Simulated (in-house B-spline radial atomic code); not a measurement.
**Lr²³⁺: excited configurations**

Aim: the energies of several excited configurations of Lr²³⁺ above a reference configuration, each from its own self-consistent run.

Method: Dirac-Hartree-Fock, average of configuration, Fermi nucleus, basis-set limit. Code: in-house B-spline radial atomic code version 1.

## (1) What is computed

```
element       : lawrencium (Z = 103)
charge        : +23
electrons     : 80
configuration : [Xe] 4f14 5d10 5f1 6s1
Hamiltonian   : Dirac-Coulomb
nucleus       : Fermi, rms radius 5.947 fm
```

The outer shells:

[Xe] 4f14 5d10 5f1 6s1
```
[Xe] core
4f [↑↓][↑↓][↑↓][↑↓][↑↓][↑↓][↑↓]
5d [↑↓][↑↓][↑↓][↑↓][↑↓]
5f [↑ ][  ][  ][  ][  ][  ][  ]
6s [↑ ]
```

The boxes draw the filling by Hund's rule, which heavy ions in jj coupling don't follow; these runs average over all states of the configuration.

The run's settings:

```ini
Z = 103
electrons = 80.0
configuration = [Xe] 4f14 5d10 5f1 6s1
hamiltonian = dirac
method = hf
spin_polarised = False
nucleus = fermi
rms_radius = 5.946506266393366
mass_number = 266
atomic_mass = 266.119874
speed_of_light = 137.035999084
```

This reference run was done before. Its total energy is -37522.930266 hartree, and its levels are (the highest eight at most):

| orbital | occupation | energy (eV) | <r> (bohr) |
| --- | --- | --- | --- |
| 5s1/2 | 2 | -1077.17 | 0.5281 |
| 5p1/2 | 2 | -983.03 | 0.5392 |
| 5p3/2 | 4 | -853.34 | 0.6056 |
| 5d3/2 | 4 | -708.09 | 0.6363 |
| 5d5/2 | 6 | -687.08 | 0.6561 |
| 6s1/2 | 1 | -529.49 | 0.9512 |
| 5f5/2 | 0.428571 | -524.57 | 0.7182 |
| 5f7/2 | 0.571429 | -520.11 | 0.7271 |

## (2) Configuration [Xe] 4f14 5d10 6s1 8d1

Changes to the settings of step 1:

```diff
@@ -2,3 +2,3 @@
 electrons = 80.0
-configuration = [Xe] 4f14 5d10 5f1 6s1
+configuration = [Xe] 4f14 5d10 6s1 8d1
 hamiltonian = dirac
```

Results of the run (chosen fields of its result record, rounded):

```text
{
  "status": "converged",
  "iterations": 9,
  "energy [hartree]": {"total": -37510.4756226, "kinetic": 49387.6817142, "nuclear": -98294.3830825, "coulomb": 11947.096174, "exact_exchange": -550.870428358},
  "breit [hartree]": {"gaunt": 63.94262, "retardation": -6.623845, "frequency_dependence": -1.73644},
  "qed [hartree]": {"self_energy": 56.57922, "uehling": -17.0915, "wichmann_kroll": 1.019106},
  "recoil [hartree]": 0.04114553,
  "total_with_corrections [hartree]": -37414.3453226,
  "orbitals [hartree, bohr; first row names the columns]": [
    ["name", "occ", "eps", "<r>"],
    ["1s1/2", 2.0, -5688.133, 0.011431],
    ["2s1/2", 2.0, -1136.7325, 0.047031],
    ["2p1/2", 2.0, -1100.7309, 0.037392],
    ["2p3/2", 4.0, -849.55065, 0.049207],
    ["3s1/2", 2.0, -316.76401, 0.12324],
    ["3p1/2", 2.0, -300.17565, 0.11498],
    ["3p3/2", 4.0, -240.08571, 0.13596],
    ["3d3/2", 4.0, -214.65029, 0.11661],
    ["3d5/2", 6.0, -203.46824, 0.12257],
    ["4s1/2", 2.0, -103.32342, 0.26484],
    ["4p1/2", 2.0, -95.51654, 0.26147],
    ["4p3/2", 4.0, -78.694994, 0.29956],
    ["4d3/2", 4.0, -66.519516, 0.29224],
    ["4d5/2", 6.0, -63.564398, 0.30301],
    ["5s1/2", 2.0, -40.392944, 0.52677],
    ["5p1/2", 2.0, -36.921677, 0.53755],
    ["5p3/2", 4.0, -32.115054, 0.60313],
    ["4f5/2", 6.0, -47.527881, 0.28428],
    ["4f7/2", 8.0, -46.699289, 0.28934],
    ["5d3/2", 4.0, -26.743682, 0.63262],
    ["5d5/2", 6.0, -25.960685, 0.65203],
    ["6s1/2", 1.0, -20.01121, 0.94205],
    ["8d3/2", 0.4, -6.7486536, 2.5714],
    ["8d5/2", 0.6, -6.6615221, 2.6062]
  ],
  "sum_r [bohr^k]": {"-1": 954.7032, "1": 26.387, "2": 19.4556},
  "energy_minus_base [hartree]": 12.4546435,
  "energy_minus_base_with_corrections [hartree]": 12.4609585
}
```

Run time: 1.5 s. Hardware: 1 thread, shared host.

energy_minus_base is the energy less that of the reference run.

## (3) Configuration [Xe] 4f14 5d10 6s1 9d1

Changes to the settings of step 2:

```diff
@@ -2,3 +2,3 @@
 electrons = 80.0
-configuration = [Xe] 4f14 5d10 6s1 8d1
+configuration = [Xe] 4f14 5d10 6s1 9d1
 hamiltonian = dirac
```

Results of the run:

```text
{
  "status": "converged",
  "iterations": 9,
  "energy [hartree]": {"total": -37508.8071217, "kinetic": 49386.0167755, "nuclear": -98282.1601661, "coulomb": 11938.1805152, "exact_exchange": -550.844246289},
  "breit [hartree]": {"gaunt": 63.94173, "retardation": -6.623679, "frequency_dependence": -1.736447},
  "qed [hartree]": {"self_energy": 56.57932, "uehling": -17.09154, "wichmann_kroll": 1.019109},
  "recoil [hartree]": 0.04114338,
  "total_with_corrections [hartree]": -37412.6774842,
  "orbitals [hartree, bohr; first row names the columns]": [
    ["name", "occ", "eps", "<r>"],
    ["1s1/2", 2.0, -5688.2521, 0.011431],
    ["2s1/2", 2.0, -1136.8513, 0.047031],
    ["2p1/2", 2.0, -1100.8498, 0.037392],
    ["2p3/2", 4.0, -849.66932, 0.049207],
    ["3s1/2", 2.0, -316.88034, 0.12324],
    ["3p1/2", 2.0, -300.2922, 0.11497],
    ["3p3/2", 4.0, -240.20169, 0.13596],
    ["3d3/2", 4.0, -214.76675, 0.11661],
    ["3d5/2", 6.0, -203.58453, 0.12257],
    ["4s1/2", 2.0, -103.43664, 0.26483],
    ["4p1/2", 2.0, -95.629763, 0.26146],
    ["4p3/2", 4.0, -78.807535, 0.29955],
    ["4d3/2", 4.0, -66.632026, 0.29223],
    ["4d5/2", 6.0, -63.676702, 0.30301],
    ["5s1/2", 2.0, -40.500667, 0.52673],
    ["5p1/2", 2.0, -37.029061, 0.5375],
    ["5p3/2", 4.0, -32.221148, 0.60305],
    ["4f5/2", 6.0, -47.640714, 0.28426],
    ["4f7/2", 8.0, -46.812028, 0.28932],
    ["5d3/2", 4.0, -26.848926, 0.6325],
    ["5d5/2", 6.0, -26.065522, 0.6519],
    ["6s1/2", 1.0, -20.108736, 0.94171],
    ["9d3/2", 0.4, -5.0615597, 3.4563],
    ["9d5/2", 0.6, -5.0051533, 3.4963]
  ],
  "sum_r [bohr^k]": {"-1": 954.5845, "1": 27.27253, "2": 25.4663},
  "energy_minus_base [hartree]": 14.1231445,
  "energy_minus_base_with_corrections [hartree]": 14.1287969
}
```

Run time: 1.6 s. Hardware: 1 thread, shared host.

Radial density 4πr²n(r) and radial functions P(r) = rR(r):

| r (bohr) | 4πr²n | 6s1/2 | 9d5/2 |
| --- | --- | --- | --- |
| 0.00161 | 72.58 | 0.1703 | 0.0000 |
| 0.00258 | 111.3 | 0.2009 | 0.0001 |
| 0.00413 | 151.2 | 0.2117 | 0.0004 |
| 0.00661 | 172.2 | 0.1752 | 0.0016 |
| 0.0106 | 159.9 | 0.0578 | 0.0056 |
| 0.0169 | 149.1 | -0.1384 | 0.0175 |
| 0.0271 | 189.2 | -0.3029 | 0.0488 |
| 0.0433 | 195.8 | -0.1726 | 0.1091 |
| 0.0694 | 172.0 | 0.2956 | 0.1658 |
| 0.111 | 198.9 | 0.3114 | 0.0871 |
| 0.178 | 132.1 | -0.4921 | -0.1661 |
| 0.284 | 140.6 | -0.0873 | -0.1261 |
| 0.455 | 55.51 | 0.8077 | 0.2876 |
| 0.728 | 30.81 | -0.7923 | -0.1436 |
| 1.17 | 2.421 | -1.0317 | -0.0414 |
| 1.87 | 0.01883 | -0.1142 | 0.0830 |
| 2.99 | 0.002487 | -0.0007 | 0.0176 |
| 4.78 | 0.2019 | 0.0000 | 0.4582 |
| 7.65 | 2.018e-05 | 0.0000 | 0.0047 |
| 12.2 | 1.774e-11 | 0.0000 | 0.0000 |

Clear maxima of the radial density (full grid of the record): 0.0066, 0.034, 0.11, 0.23, 2.4, 3.8 bohr.

## (4) [Xe] 4f14 5d9 5f1 6s1 7g1

Changes to the settings of step 3:

```diff
@@ -2,3 +2,3 @@
 electrons = 80.0
-configuration = [Xe] 4f14 5d10 6s1 9d1
+configuration = [Xe] 4f14 5d9 5f1 6s1 7g1
 hamiltonian = dirac
```

Results of the run:

```text
{
  "status": "converged",
  "iterations": 9,
  "energy [hartree]": {"total": -37504.0003333, "kinetic": 49380.377569, "nuclear": -98278.2098251, "coulomb": 11942.9826869, "exact_exchange": -549.150764149},
  "breit [hartree]": {"gaunt": 63.91741, "retardation": -6.620074, "frequency_dependence": -1.736293},
  "qed [hartree]": {"self_energy": 56.57927, "uehling": -17.09189, "wichmann_kroll": 1.019129},
  "recoil [hartree]": 0.04113598,
  "total_with_corrections [hartree]": -37407.8916453,
  "orbitals [hartree, bohr; first row names the columns]": [
    ["name", "occ", "eps", "<r>"],
    ["1s1/2", 2.0, -5688.2945, 0.011431],
    ["2s1/2", 2.0, -1136.8642, 0.04703],
    ["2p1/2", 2.0, -1100.8723, 0.037391],
    ["2p3/2", 4.0, -849.67754, 0.049205],
    ["3s1/2", 2.0, -316.81296, 0.12323],
    ["3p1/2", 2.0, -300.23152, 0.11497],
    ["3p3/2", 4.0, -240.13005, 0.13594],
    ["3d3/2", 4.0, -214.70612, 0.1166],
    ["3d5/2", 6.0, -203.51969, 0.12256],
    ["4s1/2", 2.0, -103.33909, 0.26483],
    ["4p1/2", 2.0, -95.531404, 0.26147],
    ["4p3/2", 4.0, -78.710055, 0.29954],
    ["4d3/2", 4.0, -66.529407, 0.29257],
    ["4d5/2", 6.0, -63.573682, 0.30339],
    ["5s1/2", 2.0, -40.361208, 0.52645],
    ["5p1/2", 2.0, -36.876169, 0.53719],
    ["5p3/2", 4.0, -32.061772, 0.60285],
    ["4f5/2", 6.0, -47.549663, 0.28419],
    ["4f7/2", 8.0, -46.720813, 0.28926],
    ["5d3/2", 3.6, -26.749915, 0.6319],
    ["5d5/2", 5.4, -25.967277, 0.6512],
    ["5f5/2", 0.42857, -19.934977, 0.70979],
    ["5f7/2", 0.57143, -19.765222, 0.71844],
    ["6s1/2", 1.0, -19.974614, 0.94195],
    ["7g7/2", 0.44444, -6.5852312, 2.2912],
    ["7g9/2", 0.55556, -6.578379, 2.2943]
  ],
  "sum_r [bohr^k]": {"-1": 954.5462, "1": 26.15072, "2": 18.07607},
  "energy_minus_base [hartree]": 18.9299328,
  "energy_minus_base_with_corrections [hartree]": 18.9146358
}
```

Wall time 2 s (1 thread, shared host).

## (5) Configuration [Xe] 4f13 5d10 5f1 6s1 10f1

Changes to the settings of step 4:

```diff
@@ -2,3 +2,3 @@
 electrons = 80.0
-configuration = [Xe] 4f14 5d9 5f1 6s1 7g1
+configuration = [Xe] 4f13 5d10 5f1 6s1 10f1
 hamiltonian = dirac
```

Results of the run:

```text
{
  "status": "converged",
  "iterations": 11,
  "energy [hartree]": {"total": -37480.6581238, "kinetic": 49361.7526385, "nuclear": -98149.3782043, "coulomb": 11853.4087834, "exact_exchange": -546.441341361},
  "breit [hartree]": {"gaunt": 63.93369, "retardation": -6.624499, "frequency_dependence": -1.737588},
  "qed [hartree]": {"self_energy": 56.58883, "uehling": -17.09364, "wichmann_kroll": 1.019233},
  "recoil [hartree]": 0.04115275,
  "total_with_corrections [hartree]": -37384.5309356,
  "orbitals [hartree, bohr; first row names the columns]": [
    ["name", "occ", "eps", "<r>"],
    ["1s1/2", 2.0, -5689.5707, 0.011431],
    ["2s1/2", 2.0, -1138.2368, 0.047032],
    ["2p1/2", 2.0, -1102.219, 0.037393],
    ["2p3/2", 4.0, -851.0594, 0.04921],
    ["3s1/2", 2.0, -318.31685, 0.12322],
    ["3p1/2", 2.0, -301.72499, 0.11496],
    ["3p3/2", 4.0, -241.61996, 0.13592],
    ["3d3/2", 4.0, -216.18617, 0.11657],
    ["3d5/2", 6.0, -205.00328, 0.12252],
    ["4s1/2", 2.0, -104.56754, 0.26425],
    ["4p1/2", 2.0, -96.758051, 0.26082],
    ["4p3/2", 4.0, -79.82378, 0.29858],
    ["4d3/2", 4.0, -67.643968, 0.29101],
    ["4d5/2", 6.0, -64.660394, 0.30166],
    ["5s1/2", 2.0, -41.038394, 0.52353],
    ["5p1/2", 2.0, -37.554417, 0.53387],
    ["5p3/2", 4.0, -32.659864, 0.59879],
    ["4f5/2", 5.5714, -48.763975, 0.28215],
    ["4f7/2", 7.4286, -47.924121, 0.28711],
    ["5d3/2", 4.0, -27.270749, 0.62693],
    ["5d5/2", 6.0, -26.468956, 0.64615],
    ["5f5/2", 0.42857, -20.403379, 0.70319],
    ["5f7/2", 0.57143, -20.227154, 0.71198],
    ["6s1/2", 1.0, -20.321918, 0.93633],
    ["10f5/2", 0.42857, -3.5550339, 4.8544],
    ["10f7/2", 0.57143, -3.5438834, 4.871]
  ],
  "sum_r [bohr^k]": {"-1": 953.2954, "1": 28.93624, "2": 38.78789},
  "energy_minus_base [hartree]": 42.2721423,
  "energy_minus_base_with_corrections [hartree]": 42.2753455
}
```

Run time: 5.2 s. Hardware: 1 thread, shared host.

## (6) Run with [Xe] 4f14 5d9 5f1 6s1 6g1

Changes to the settings of step 5:

```diff
@@ -2,3 +2,3 @@
 electrons = 80.0
-configuration = [Xe] 4f13 5d10 5f1 6s1 10f1
+configuration = [Xe] 4f14 5d9 5f1 6s1 6g1
 hamiltonian = dirac
```

Results of the run:

```text
{
  "status": "converged",
  "iterations": 9,
  "energy [hartree]": {"total": -37506.5112394, "kinetic": 49382.7571801, "nuclear": -98300.4233897, "coulomb": 11960.3744907, "exact_exchange": -549.21952052},
  "breit [hartree]": {"gaunt": 63.91628, "retardation": -6.619949, "frequency_dependence": -1.736261},
  "qed [hartree]": {"self_energy": 56.57897, "uehling": -17.09182, "wichmann_kroll": 1.019125},
  "recoil [hartree]": 0.0411381,
  "total_with_corrections [hartree]": -37410.4037583,
  "orbitals [hartree, bohr; first row names the columns]": [
    ["name", "occ", "eps", "<r>"],
    ["1s1/2", 2.0, -5688.078, 0.011431],
    ["2s1/2", 2.0, -1136.6457, 0.04703],
    ["2p1/2", 2.0, -1100.6543, 0.037391],
    ["2p3/2", 4.0, -849.45882, 0.049205],
    ["3s1/2", 2.0, -316.59037, 0.12323],
    ["3p1/2", 2.0, -300.00937, 0.11497],
    ["3p3/2", 4.0, -239.90688, 0.13594],
    ["3d3/2", 4.0, -214.4839, 0.1166],
    ["3d5/2", 6.0, -203.29717, 0.12256],
    ["4s1/2", 2.0, -103.11204, 0.26483],
    ["4p1/2", 2.0, -95.304606, 0.26147],
    ["4p3/2", 4.0, -78.483421, 0.29954],
    ["4d3/2", 4.0, -66.303246, 0.29258],
    ["4d5/2", 6.0, -63.347622, 0.30341],
    ["5s1/2", 2.0, -40.145305, 0.52664],
    ["5p1/2", 2.0, -36.66168, 0.53741],
    ["5p3/2", 4.0, -31.853203, 0.6032],
    ["4f5/2", 6.0, -47.324376, 0.28422],
    ["4f7/2", 8.0, -46.495532, 0.28928],
    ["5d3/2", 3.6, -26.544786, 0.63239],
    ["5d5/2", 5.4, -25.763778, 0.65175],
    ["5f5/2", 0.42857, -19.737026, 0.71082],
    ["5f7/2", 0.57143, -19.567976, 0.7195],
    ["6s1/2", 1.0, -19.796229, 0.94334],
    ["6g7/2", 0.44444, -9.0999828, 1.5249],
    ["6g9/2", 0.55556, -9.0895146, 1.5278]
  ],
  "sum_r [bohr^k]": {"-1": 954.7618, "1": 25.39412, "2": 14.7536},
  "energy_minus_base [hartree]": 16.4190267,
  "energy_minus_base_with_corrections [hartree]": 16.4025228
}
```

Run time: 1.7 s. Hardware: 1 thread, shared host.

## (7) The excitation energies

| net move | configuration | energy above the reference (eV) | with Breit, QED, recoil (eV) | largest <r> (bohr) |
| --- | --- | --- | --- | --- |
| 5f → 8d | [Xe] 4f14 5d10 6s1 8d1 | 338.91 | 339.08 | 2.61 |
| 5f → 9d | [Xe] 4f14 5d10 6s1 9d1 | 384.31 | 384.46 | 3.50 |
| 5d → 6g | [Xe] 4f14 5d9 5f1 6s1 6g1 | 446.78 | 446.34 | 1.53 |
| 5d → 7g | [Xe] 4f14 5d9 5f1 6s1 7g1 | 515.11 | 514.69 | 2.29 |
| 4f → 10f | [Xe] 4f13 5d10 5f1 6s1 10f1 | 1150.28 | 1150.37 | 4.87 |

Quantum defects of the promoted electron, δ = n − ζ/√(−2ε) with ζ = 24 and ε its orbital energy in hartree:

| promotion | δ |
| --- | --- |
| 5f → 8d | 1.442 |
| 5f → 9d | 1.431 |
| 5d → 7g | 0.385 |
| 4f → 10f | 0.991 |

**Reading.** The energies run from 338.91 eV (5f → 8d) to 1150.28 eV (4f → 10f). Koopmans' estimate of the ionisation threshold is 520.11 eV; 1 configuration exceeds it by over 2 % and could autoionise. Two partly filled shells share a symmetry and can mix in the average, which may lower the energy, for: 4f → 10f. These are averages over configurations, without correlation, not spectroscopic levels.
